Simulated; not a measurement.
**TiH3 (doublet): from Hartree-Fock to the top rungs at distance Ti1–H3 = 1.731 Å, def2-SVP**

How much of the correlation energy of TiH3 (doublet) does each wave-function method recover here?

Program: an electronic-structure code, Gaussian basis. Level of theory: def2-SVP, core rule «outside noble gas», up to 9 orbitals frozen. These are calculated values, not measurements.

Plan: UHF; CCSD(T) on ROHF; CCSD(T) on UHF; CISD as a restricted active space (open shells left free, so some higher excitations enter); CCSDT(Q) on ROHF; CCSDT(Q) on UHF; CISDTQ; CCSDTQ on ROHF; CCSDTQ on UHF; CASSCF and MRCISD+Q, 3 electrons in 3 orbitals; CASSCF and NEVPT2, 3 electrons in 3 orbitals; Full CI.

12 further runs of the same task are left out: 12 for a known fault of the program. Runs told in other sessions of the task aren't counted.

## 1. What is computed

The geometry derives from a PBE0/def2-TZVP stationary point (not a proven minimum). One bond is set to the value named and the two fragments are kept rigid.

4 atoms, charge 0, spin multiplicity 2.

Atoms are counted from 1 here; the program's logs count them from 0.

Bond lengths: Ti1–H2 1.731 Å, Ti1–H3 1.731 Å, Ti1–H4 1.731 Å. Angles: H2–Ti1–H3 120.0°, H2–Ti1–H4 120.0°, H3–Ti1–H4 120.0°.

In the tables R marks a restricted open-shell determinant and U an unrestricted one; 'pair' is the active space of 3 electrons in 3 orbitals; energies count from the table's Hartree-Fock row.

## 2. UHF

The input, in.yaml:

```yaml
crystal:
  periodic: [false, false, false]
  atoms:
    - {symbol: Ti, position_ang: [0.000000, 0.000000, 0.000000]}
    - {symbol: H, position_ang: [1.731170, 0.013694, 0.006467]}
    - {symbol: H, position_ang: [-0.877440, 1.492400, -0.004533]}
    - {symbol: H, position_ang: [-0.853730, -1.506094, -0.001933]}
basis:
  gaussian: {orbitals: def2-SVP}
magnetization: {spin_polarized: true, initial_magnetization: 1}
hamiltonian: {xc: hf}
output: {orbitals: {seedname: orbitals}}
```

Run with:

```sh
> dft run in.yaml --threads 1 --pin off --events-out ev --progress --plain --max-ram 2880MiB --backend cpu
```

Output:

```text
Functional definition: HF
  name "HF"
  cite "Fock, Z. Phys. 61, 126 (1930) doi:10.1007/BF01340294"
  parent pbe
  exchange = exact_x
  correlation = 0
509 factors; integrals over basis functions are off by at most 1.7e-3 eV
mean field evaluation 1: about -23124.0687 eV, gradient 1.9e1 eV
mean field evaluation 2: about -23124.0988 eV, gradient 1.9e1 eV
mean field evaluation 4: about -23128.4220 eV, gradient 2.8e0 eV
mean field evaluation 8: about -23128.6038 eV, gradient 2.3e-1 eV
mean field evaluation 16: about -23128.6078 eV, gradient 9.0e-6 eV
mean field evaluation 32: about -23128.5683 eV, gradient 8.8e-2 eV
mean field evaluation 64: about -23127.6828 eV, gradient 1.6e1 eV
mean field evaluation 96: about -23127.0005 eV, gradient 6.6e-1 eV
mean field evaluation 128: about -23128.5239 eV, gradient 1.1e-2 eV
mean field evaluation 160: about -23125.0590 eV, gradient 4.2e0 eV
mean field evaluation 192: about -23128.5974 eV, gradient 4.8e-1 eV
mean field evaluation 224: about -23128.5228 eV, gradient 1.4e-1 eV
mean field -23128.60778688 eV, -849.9606590344 hartree, gradient 3.2e-6 eV, S^2 0.775216; 6 other end points of the search recorded, 0 dependent functions left out
reference -23128.60778688 eV, -849.9606590344 hartree; 13, 12 occupied and 33, 34 virtual orbitals, 509 factors
Total energy: -23128.60778688 eV, -849.9606590344 hartree
```

It took 1.7 s on 1 thread of AMD EPYC 7R13, shared host.

From the report: ⟨S²⟩ of the determinant 0.775 (pure doublet: 0.75).

## 3. CCSD(T) on ROHF

in.yaml: that of step 2 with these lines changed.

```diff
@@ -9,4 +9,4 @@
   gaussian: {orbitals: def2-SVP}
-magnetization: {spin_polarized: true, initial_magnetization: 1}
-hamiltonian: {xc: hf}
-output: {orbitals: {seedname: orbitals}}
+magnetization: {spin_polarized: false, initial_magnetization: 1}
+correlation: {method: ccsd_t, electrons: outside_noble_gas}
+output: {forces: true}
```

Launched as before.

Output, shortened:

```text
Functional definition: HF
  name "HF"
  cite "Fock, Z. Phys. 61, 126 (1930) doi:10.1007/BF01340294"
  parent pbe
[...]
509 factors; integrals over basis functions are off by at most 1.7e-3 eV
[...]
mean field -23128.52619442 eV, -849.9576605669 hartree, gradient 4.8e-6 eV, S^2 0.750000; 14 other end points of the search recorded, 0 dependent functions left out
[...]
determinant -23128.52619442 eV, -849.9576605669 hartree, with singles and doubles -23131.78234731 eV, -850.0773219783 hartree
determinant -23128.45569669 eV, -849.9550698230 hartree, with singles and doubles -23131.62745805 eV, -850.0716299033 hartree
determinant -23128.45487576 eV, -849.9550396544 hartree, with singles and doubles -23131.62717718 eV, -850.0716195815 hartree
determinant -23126.86254076 eV, -849.8965224225 hartree, with singles and doubles -23130.08565364 eV, -850.0149696361 hartree
[...]
9 core orbitals not correlated: weight in the atoms' cores, before any rotation towards them, 0.999 or more for the frozen orbitals, at most 0.000 for the correlated occupied ones
reference -23128.52619442 eV, -849.9576605669 hartree; 4, 3 occupied and 33, 34 virtual orbitals, 509 factors
second order -2.43056975 eV of doubles, -0.01644217 eV of singles
cycle   1  -3.25786939 eV  change   -2.4e-6 eV  update   2.8e-6
[...]
cycle   8  -3.25786732 eV  change   -3.1e-8 eV  update   3.1e-8
perturbative correction -0.11556132 eV, -0.0042468000 hartree
[...]
Total energy: -23131.89962306 eV, -850.0816317828 hartree
Atom 0 at     0.000000     0.000000     0.000000 Å, force     0.000001     0.000000     0.000000 eV/Å
Atom 1 at     1.731170     0.013694     0.006467 Å, force     0.193412     0.001530     0.000722 eV/Å
Atom 2 at    -0.877440     1.492400    -0.004533 Å, force    -0.098031     0.166736    -0.000506 eV/Å
Atom 3 at    -0.853730    -1.506094    -0.001933 Å, force    -0.095382    -0.168266    -0.000216 eV/Å
Dipole moment:     0.000000     0.000000     0.000000 e Å
```

It took 8 s on 1 thread of AMD EPYC 7R13, shared host.

From the report: correlation -3.3734 eV; T1 0.045; largest double amplitude 0.04.

## 4. CCSD(T) on UHF

in.yaml: that of step 3 with these lines changed.

```diff
@@ -9,3 +9,3 @@
   gaussian: {orbitals: def2-SVP}
-magnetization: {spin_polarized: false, initial_magnetization: 1}
+magnetization: {spin_polarized: true, initial_magnetization: 1}
 correlation: {method: ccsd_t, electrons: outside_noble_gas}
```

Same command.

Output, shortened:

```text
Functional definition: HF
  name "HF"
  cite "Fock, Z. Phys. 61, 126 (1930) doi:10.1007/BF01340294"
  parent pbe
[...]
509 factors; integrals over basis functions are off by at most 1.7e-3 eV
[...]
mean field -23128.60778688 eV, -849.9606590344 hartree, gradient 2.9e-6 eV, S^2 0.775216; 29 other end points of the search recorded, 0 dependent functions left out
determinant -23128.60778688 eV, -849.9606590344 hartree, with singles and doubles -23131.81079798 eV, -850.0783675214 hartree
determinant -23128.52388821 eV, -849.9575758151 hartree, with singles and doubles -23131.66719174 eV, -850.0730900894 hartree
determinant -23128.52312979 eV, -849.9575479438 hartree, with singles and doubles -23131.66695177 eV, -850.0730812705 hartree
determinant -23126.95853287 eV, -849.9000500673 hartree, with singles and doubles -23130.11719336 eV, -850.0161286994 hartree
[...]
9 core orbitals not correlated: weight in the atoms' cores, before any rotation towards them, 0.999 or more for the frozen orbitals, at most 0.000 for the correlated occupied ones
reference -23128.60778688 eV, -849.9606590344 hartree; 4, 3 occupied and 33, 34 virtual orbitals, 509 factors
second order -2.41056780 eV of doubles, -0.00000000 eV of singles
cycle   1  -3.20548914 eV  change   -1.1e-6 eV  update   2.7e-6
[...]
cycle   7  -3.20548696 eV  change   -4.8e-8 eV  update   3.8e-8
perturbative correction -0.11326112 eV, -0.0041622694 hartree
[...]
Total energy: -23131.92653496 eV, -850.0826207770 hartree
Atom 0 at     0.000000     0.000000     0.000000 Å, force     0.000002     0.000000     0.000000 eV/Å
Atom 1 at     1.731170     0.013694     0.006467 Å, force     0.194451     0.001538     0.000726 eV/Å
Atom 2 at    -0.877440     1.492400    -0.004533 Å, force    -0.098558     0.167632    -0.000509 eV/Å
Atom 3 at    -0.853730    -1.506094    -0.001933 Å, force    -0.095895    -0.169171    -0.000217 eV/Å
Dipole moment:     0.000000    -0.000000     0.000000 e Å
```

Wall time 12 s (1 thread of AMD EPYC 7R13, shared host).

From the report: ⟨S²⟩ of the determinant 0.775 (pure doublet: 0.75); correlation -3.3187 eV; T1 0.041; largest double amplitude 0.04.

## 5. CISD as a restricted active space (open shells left free, so some higher excitations enter)

in.yaml: that of step 4 with these lines changed.

```diff
@@ -9,4 +9,3 @@
   gaussian: {orbitals: def2-SVP}
-magnetization: {spin_polarized: true, initial_magnetization: 1}
-correlation: {method: ccsd_t, electrons: outside_noble_gas}
-output: {forces: true}
+magnetization: {spin_polarized: false, initial_magnetization: 1}
+correlation: {active_space: {ras: {orbitals: [3, 1, 33], electrons: 7, max_holes: 2, max_particles: 2}, fixed_orbitals: true}}
```

Launched as before.

Output, shortened:

```text
Functional definition: HF
  name "HF"
  cite "Fock, Z. Phys. 61, 126 (1930) doi:10.1007/BF01340294"
  parent pbe
[...]
509 factors; integrals over basis functions are off by at most 1.7e-3 eV
[...]
mean field -23128.52619442 eV, -849.9576605669 hartree, gradient 4.8e-6 eV, S^2 0.750000; 12 other end points of the search recorded, 0 dependent functions left out
reference -23128.52619442 eV, -849.9576605669 hartree; 13, 12 occupied and 33, 34 virtual orbitals, 509 factors
state -23131.62590724 eV, -850.0715729119 hartree
Total energy: -23131.62590724 eV, -850.0715729119 hartree
```

Wall time 3.1 s (1 thread of AMD EPYC 7R13, shared host).

From the report: 7,377 determinants.

## 6. CCSDT(Q) on ROHF

in.yaml: that of step 5 with these lines changed.

```diff
@@ -10,2 +10,2 @@
 magnetization: {spin_polarized: false, initial_magnetization: 1}
-correlation: {active_space: {ras: {orbitals: [3, 1, 33], electrons: 7, max_holes: 2, max_particles: 2}, fixed_orbitals: true}}
+correlation: {method: ccsdt_q, electrons: outside_noble_gas}
```

The command is unchanged.

Output:

```text
Functional definition: HF
  name "HF"
  cite "Fock, Z. Phys. 61, 126 (1930) doi:10.1007/BF01340294"
  parent pbe
  exchange = exact_x
  correlation = 0
899 factors; integrals over basis functions are off by at most 1.2e-7 eV
mean field evaluation 1: about -23123.8089 eV, gradient 2.4e1 eV
mean field evaluation 2: about -23123.8476 eV, gradient 2.4e1 eV
mean field evaluation 4: about -23128.3900 eV, gradient 3.2e0 eV
mean field evaluation 8: about -23128.5229 eV, gradient 3.9e-1 eV
mean field evaluation 16: about -23126.5450 eV, gradient 2.1e1 eV
mean field evaluation 32: about -23127.2574 eV, gradient 1.2e1 eV
mean field evaluation 64: about -23128.4553 eV, gradient 1.8e-3 eV
mean field evaluation 96: about -23128.4619 eV, gradient 3.9e0 eV
mean field evaluation 128: about -23123.8398 eV, gradient 2.2e1 eV
mean field evaluation 160: about -23128.4549 eV, gradient 8.0e-4 eV
mean field evaluation 192: about -23123.8390 eV, gradient 2.2e1 eV
mean field evaluation 224: about -23128.4549 eV, gradient 3.0e-3 eV
mean field evaluation 256: about -23126.8624 eV, gradient 1.0e-2 eV
mean field evaluation 288: about -23123.7802 eV, gradient 1.5e-3 eV
mean field evaluation 320: about -23121.5860 eV, gradient 1.5e1 eV
mean field evaluation 352: about -23122.9742 eV, gradient 2.5e-3 eV
mean field evaluation 384: about -23124.2155 eV, gradient 2.3e0 eV
mean field evaluation 416: about -23123.2216 eV, gradient 1.7e1 eV
mean field evaluation 448: about -23128.4220 eV, gradient 2.7e0 eV
mean field evaluation 480: about -23128.1751 eV, gradient 2.4e0 eV
mean field evaluation 512: about -23126.8623 eV, gradient 6.5e-2 eV
mean field evaluation 544: about -23123.7802 eV, gradient 6.8e-3 eV
mean field -23128.52621903 eV, -849.9576614713 hartree, gradient 4.8e-6 eV, S^2 0.750000; 14 other end points of the search recorded, 0 dependent functions left out
mean field evaluation 576: about -23128.6046 eV, gradient 6.1e-2 eV
mean field evaluation 608: about -23128.5961 eV, gradient 8.3e-1 eV
mean field evaluation 640: about -23128.5239 eV, gradient 2.6e-4 eV
mean field evaluation 672: about -23128.5227 eV, gradient 4.2e-1 eV
determinant -23128.52621903 eV, -849.9576614713 hartree, with singles and doubles -23131.78237944 eV, -850.0773231594 hartree
determinant -23128.45572149 eV, -849.9550707345 hartree, with singles and doubles -23131.62748573 eV, -850.0716309204 hartree
determinant -23128.45490057 eV, -849.9550405660 hartree, with singles and doubles -23131.62720403 eV, -850.0716205682 hartree
determinant -23126.86257263 eV, -849.8965235938 hartree, with singles and doubles -23130.08568948 eV, -850.0149709534 hartree
determinant -23126.86243542 eV, -849.8965185515 hartree, with singles and doubles -23130.08598227 eV, -850.0149817131 hartree
determinant -23128.52621903 eV, -849.9576614713 hartree, with singles and doubles -23131.78409356 eV, -850.0773861520 hartree
determinant -23128.45572149 eV, -849.9550707345 hartree, with singles and doubles -23131.62924311 eV, -850.0716955028 hartree
determinant -23128.45490057 eV, -849.9550405660 hartree, with singles and doubles -23131.62886549 eV, -850.0716816254 hartree
9 core orbitals not correlated: weight in the atoms' cores, before any rotation towards them, 0.999 or more for the frozen orbitals, at most 0.000 for the correlated occupied ones
reference -23128.52621903 eV, -849.9576614713 hartree; 4, 3 occupied and 33, 34 virtual orbitals, 899 factors
second order -2.43059145 eV of doubles, -0.01644212 eV of singles
cycle   1  -2.90406745 eV  change   -4.6e-1 eV  update   8.9e-2
cycle   2  -3.18788266 eV  change   -2.8e-1 eV  update   4.6e-2
cycle   3  -3.37702213 eV  change   -1.9e-1 eV  update   3.5e-2
cycle   4  -3.40378100 eV  change   -2.7e-2 eV  update   1.4e-2
cycle   5  -3.41010965 eV  change   -6.3e-3 eV  update   4.6e-3
cycle   6  -3.41081206 eV  change   -7.0e-4 eV  update   2.9e-3
cycle   7  -3.41216766 eV  change   -1.4e-3 eV  update   1.8e-3
cycle   8  -3.41511713 eV  change   -2.9e-3 eV  update   1.0e-3
cycle   9  -3.41502118 eV  change    9.6e-5 eV  update   5.2e-4
cycle  10  -3.41475657 eV  change    2.6e-4 eV  update   2.8e-4
cycle  11  -3.41483526 eV  change   -7.9e-5 eV  update   1.3e-4
cycle  12  -3.41485604 eV  change   -2.1e-5 eV  update   5.4e-5
cycle  13  -3.41485367 eV  change    2.4e-6 eV  update   3.0e-5
cycle  14  -3.41483279 eV  change    2.1e-5 eV  update   1.8e-5
cycle  15  -3.41482605 eV  change    6.7e-6 eV  update   9.2e-6
cycle  16  -3.41483560 eV  change   -9.6e-6 eV  update   5.4e-6
cycle  17  -3.41484019 eV  change   -4.6e-6 eV  update   3.2e-6
cycle  18  -3.41483936 eV  change    8.3e-7 eV  update   2.0e-6
cycle  19  -3.41483621 eV  change    3.2e-6 eV  update   1.3e-6
cycle  20  -3.41483505 eV  change    1.2e-6 eV  update   8.0e-7
cycle  21  -3.41483521 eV  change   -1.6e-7 eV  update   4.9e-7
perturbative correction -0.00030252 eV, -0.0000111174 hartree
Total energy: -23131.94135677 eV, -850.0831654682 hartree
```

Run time: 20 s. Hardware: 1 thread of AMD EPYC 7R13, shared host; peak memory 0.29 GiB.

From the report: correlation -3.4151 eV; T1 0.046; largest double amplitude 0.05.

## 7. CCSDT(Q) on UHF

in.yaml: that of step 6 with these lines changed.

```diff
@@ -9,3 +9,3 @@
   gaussian: {orbitals: def2-SVP}
-magnetization: {spin_polarized: false, initial_magnetization: 1}
+magnetization: {spin_polarized: true, initial_magnetization: 1}
 correlation: {method: ccsdt_q, electrons: outside_noble_gas}
```

Same command.

Output, shortened:

```text
Functional definition: HF
  name "HF"
  cite "Fock, Z. Phys. 61, 126 (1930) doi:10.1007/BF01340294"
  parent pbe
[...]
899 factors; integrals over basis functions are off by at most 1.2e-7 eV
[...]
mean field -23128.60781142 eV, -849.9606599363 hartree, gradient 1.7e-6 eV, S^2 0.775216; 28 other end points of the search recorded, 0 dependent functions left out
determinant -23128.60781142 eV, -849.9606599363 hartree, with singles and doubles -23131.81083049 eV, -850.0783687161 hartree
determinant -23128.52391303 eV, -849.9575767274 hartree, with singles and doubles -23131.66722015 eV, -850.0730911333 hartree
determinant -23128.52315463 eV, -849.9575488565 hartree, with singles and doubles -23131.66697922 eV, -850.0730822794 hartree
determinant -23126.95856500 eV, -849.9000512481 hartree, with singles and doubles -23130.11722925 eV, -850.0161300183 hartree
[...]
determinant -23128.60781142 eV, -849.9606599363 hartree, with singles and doubles -23131.81330717 eV, -850.0784597322 hartree
determinant -23128.52391303 eV, -849.9575767274 hartree, with singles and doubles -23131.66937445 eV, -850.0731703025 hartree
determinant -23128.52315463 eV, -849.9575488565 hartree, with singles and doubles -23131.66900265 eV, -850.0731566390 hartree
9 core orbitals not correlated: weight in the atoms' cores, before any rotation towards them, 0.999 or more for the frozen orbitals, at most 0.000 for the correlated occupied ones
reference -23128.60781142 eV, -849.9606599363 hartree; 4, 3 occupied and 33, 34 virtual orbitals, 899 factors
second order -2.41058910 eV of doubles, -0.00000000 eV of singles
cycle   1  -2.86286677 eV  change   -4.5e-1 eV  update   8.6e-2
[...]
cycle  21  -3.36209642 eV  change   -5.2e-8 eV  update   5.0e-7
perturbative correction -0.00501989 eV, -0.0001844776 hartree
Total energy: -23131.97492774 eV, -850.0843991786 hartree
```

Wall time 29 s (1 thread of AMD EPYC 7R13, shared host); peak memory 0.26 GiB.

From the report: ⟨S²⟩ of the determinant 0.775 (pure doublet: 0.75); correlation -3.3671 eV; T1 0.043; largest double amplitude 0.05.

## 8. CISDTQ

in.yaml: that of step 7 with these lines changed.

```diff
@@ -9,3 +9,3 @@
   gaussian: {orbitals: def2-SVP}
-magnetization: {spin_polarized: true, initial_magnetization: 1}
-correlation: {method: ccsdt_q, electrons: outside_noble_gas}
+magnetization: {spin_polarized: false, initial_magnetization: 1}
+correlation: {active_space: {ras: {orbitals: [3, 1, 33], electrons: 7, max_holes: 4, max_particles: 4}, fixed_orbitals: true}}
```

Run with:

```sh
> dft run in.yaml --threads 2 --pin off --events-out ev --progress --plain --max-ram 34560MiB --backend cuda --devices 0, --max-vram 37GiB
```

Output, shortened:

```text
Functional definition: HF
  name "HF"
  cite "Fock, Z. Phys. 61, 126 (1930) doi:10.1007/BF01340294"
  parent pbe
[...]
509 factors; integrals over basis functions are off by at most 1.7e-3 eV
[...]
mean field -23128.52619442 eV, -849.9576605669 hartree, gradient 4.8e-6 eV, S^2 0.750000; 12 other end points of the search recorded, 0 dependent functions left out
reference -23128.52619442 eV, -849.9576605669 hartree; 13, 12 occupied and 33, 34 virtual orbitals, 509 factors
state -23131.92830709 eV, -850.0826859012 hartree
Total energy: -23131.92830709 eV, -850.0826859012 hartree
```

Run time: 6 s. Hardware: 1 × H100 (card shared with other runs) with 2 threads of AMD EPYC 7R13, shared host; peak host memory 0.89 GiB.

From the report: 2,910,801 determinants.

## 9. CCSDTQ on ROHF

in.yaml: that of step 8 with these lines changed.

```diff
@@ -10,2 +10,2 @@
 magnetization: {spin_polarized: false, initial_magnetization: 1}
-correlation: {active_space: {ras: {orbitals: [3, 1, 33], electrons: 7, max_holes: 4, max_particles: 4}, fixed_orbitals: true}}
+correlation: {method: ccsdtq, electrons: outside_noble_gas}
```

Same command.

Output, shortened:

```text
Functional definition: HF
  name "HF"
  cite "Fock, Z. Phys. 61, 126 (1930) doi:10.1007/BF01340294"
  parent pbe
[...]
899 factors; integrals over basis functions are off by at most 1.2e-7 eV
[...]
mean field -23128.52621903 eV, -849.9576614713 hartree, gradient 4.8e-6 eV, S^2 0.750000; 14 other end points of the search recorded, 0 dependent functions left out
[...]
determinant -23128.52621903 eV, -849.9576614713 hartree, with singles and doubles -23131.78237778 eV, -850.0773230984 hartree
determinant -23128.45572149 eV, -849.9550707345 hartree, with singles and doubles -23131.62748503 eV, -850.0716308946 hartree
determinant -23128.45490057 eV, -849.9550405660 hartree, with singles and doubles -23131.62720359 eV, -850.0716205519 hartree
determinant -23126.86257263 eV, -849.8965235938 hartree, with singles and doubles -23130.08568781 eV, -850.0149708917 hartree
determinant -23126.86243542 eV, -849.8965185515 hartree, with singles and doubles -23130.08598122 eV, -850.0149816744 hartree
determinant -23128.52621903 eV, -849.9576614713 hartree, with singles and doubles -23131.78409246 eV, -850.0773861117 hartree
determinant -23128.45572149 eV, -849.9550707345 hartree, with singles and doubles -23131.62924221 eV, -850.0716954699 hartree
determinant -23128.45490057 eV, -849.9550405660 hartree, with singles and doubles -23131.62886517 eV, -850.0716816139 hartree
9 core orbitals not correlated: weight in the atoms' cores, before any rotation towards them, 0.999 or more for the frozen orbitals, at most 0.000 for the correlated occupied ones
reference -23128.52621903 eV, -849.9576614713 hartree; 4, 3 occupied and 33, 34 virtual orbitals, 899 factors
second order -2.43059145 eV of doubles, -0.01644212 eV of singles
cycle   1  -2.90406906 eV  change   -4.6e-1 eV  update   8.9e-2
[...]
cycle  23  -3.41551474 eV  change   -1.6e-7 eV  update   5.1e-7
Total energy: -23131.94173377 eV, -850.0831793229 hartree
```

Run time: 18 s. Hardware: 1 × H100 (card shared with other runs) with 2 threads of AMD EPYC 7R13, shared host; peak host memory 0.87 GiB.

From the report: correlation -3.4155 eV; T1 0.045; largest double amplitude 0.05.

[end of part 1 of 2]
